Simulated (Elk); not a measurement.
Write the native input for Elk 11.2.3 (patched build) that does the following.

```yaml
Task: single point
Functional: PBE
Potentials_or_basis: APW+lo converged
rgkmax: 10
k_mesh: 8 × 8 × 7
Occupations: fermi-dirac, width 0.05 eV
Spin: no spin polarisation
tasks: "[0, 33, 43, 53]"
Muffin-tin_radii: Si 1.86, Sc 2.03 bohr
gmaxvr: 20
lmaxapw: 10
lmaxo: 8
nrmtscf: 1.5
nxlo: 2
lorbcnd: yes
nempty: 8
epspot: 1e-06
epsengy: 1e-05
maxscl: 120
tforce: yes
tshift: no
```

ScSi2:

```xyz
3
Lattice="3.6600 0.0000 0.0000 -1.8300 3.1697 0.0000 0.0000 0.0000 3.8700" Properties=species:S:1:pos:R:3 pbc="T T T"
Sc    0.0000    0.0000    0.0000
Si    1.8300    1.0566    1.9350
Si    0.0000    2.1131    1.9350
```

One way to write it, as run:

elk.in

```
tasks
  0
  33
  43
  53

xctype
  20

rgkmax
  10.0

gmaxvr
  20.0

lmaxapw
  10

lmaxo
  8

nrmtscf
  1.5

nxlo
  2

lorbcnd
  .true.

nempty
  8

epspot
  1e-06

epsengy
  1e-05

maxscl
  120

stype
  3

swidth
  0.001837466

tforce
  .true.

plot3d
  0 0 0
  1 0 0
  0 1 0
  0 0 1
  19 19 20

tshift
  .false.

sppath
  './'

avec
  6.91639761613 0.00000000000 0.00000000000
  -3.45819880807 5.98977603834 0.00000000000
  0.00000000000 0.00000000000 7.31324010230

atoms
  2
  'Sc.in'
  1
  0.0000000000 0.0000000000 0.0000000000   0.000 0.000 0.000
  'Si.in'
  2
  0.6666666667 0.3333333333 0.5000000000   0.000 0.000 0.000
  0.3333333333 0.6666666667 0.5000000000   0.000 0.000 0.000

ngridk
  8 8 7
```

Sc.in

```
 'Sc'                                       : spsymb
 'scandium'                                 : spname
  -21.0000                                  : spzn
   81949.61073                              : spmass
  0.436436E-06    2.0300    47.5162    500    : rminsp, rmt, rmaxsp, nrmt
   9                                        : nstsp
   1   0   1   2.00000  T                   : nsp, lsp, ksp, occsp, spcore
   2   0   1   2.00000  T
   2   1   1   2.00000  T
   2   1   2   4.00000  T
   3   0   1   2.00000  F
   3   1   1   2.00000  F
   3   1   2   4.00000  F
   3   2   2   1.00000  F
   4   0   1   2.00000  F
   1                                        : apword
    0.1500   0  F                           : apwe0, apwdm, apwve
   0                                        : nlx
   5                                        : nlorb
   0   2                                    : lorbl, lorbord
    0.1500   0  F                           : lorbe0, lorbdm, lorbve
    0.1500   1  F
   1   2                                    : lorbl, lorbord
    0.1500   0  F                           : lorbe0, lorbdm, lorbve
    0.1500   1  F
   2   2                                    : lorbl, lorbord
    0.1500   0  F                           : lorbe0, lorbdm, lorbve
    0.1500   1  F
   0   2                                    : lorbl, lorbord
    0.1500   0  F                           : lorbe0, lorbdm, lorbve
   -2.0100   0  T
   1   2                                    : lorbl, lorbord
    0.1500   0  F                           : lorbe0, lorbdm, lorbve
   -1.2267   0  T
```

Si.in

```
 'Si'                                       : spsymb
 'silicon'                                  : spname
  -14.0000                                  : spzn
   51196.73458                              : spmass
  0.534522E-06    1.8600    46.0261    400    : rminsp, rmt, rmaxsp, nrmt
   7                                        : nstsp
   1   0   1   2.00000  T                   : nsp, lsp, ksp, occsp, spcore
   2   0   1   2.00000  T
   2   1   1   2.00000  T
   2   1   2   4.00000  T
   3   0   1   2.00000  F
   3   1   1   1.00000  F
   3   1   2   1.00000  F
   1                                        : apword
    0.1500   0  F                           : apwe0, apwdm, apwve
   0                                        : nlx
   2                                        : nlorb
   0   2                                    : lorbl, lorbord
    0.1500   0  F                           : lorbe0, lorbdm, lorbve
    0.1500   1  F
   1   2                                    : lorbl, lorbord
    0.1500   0  F                           : lorbe0, lorbdm, lorbve
    0.1500   1  F
```

Potentials or basis: APW+lo converged.

The run is started by

```bash
$ OMP_NUM_THREADS=4 elk
```

Results of the run:

The band gap on the k mesh is none (metal or under the smearing width) and the density of states at the Fermi level is 1.62 states/eV per cell.

Caveat: with lmaxo under 10 this program's forces and energies of distorted or low-symmetry cells aren't converged; some core charge leaks from the spheres.

Wall time 120 s on 4 threads of Arm Neoverse V1, with other jobs on the host, peak memory 0.42 GiB.
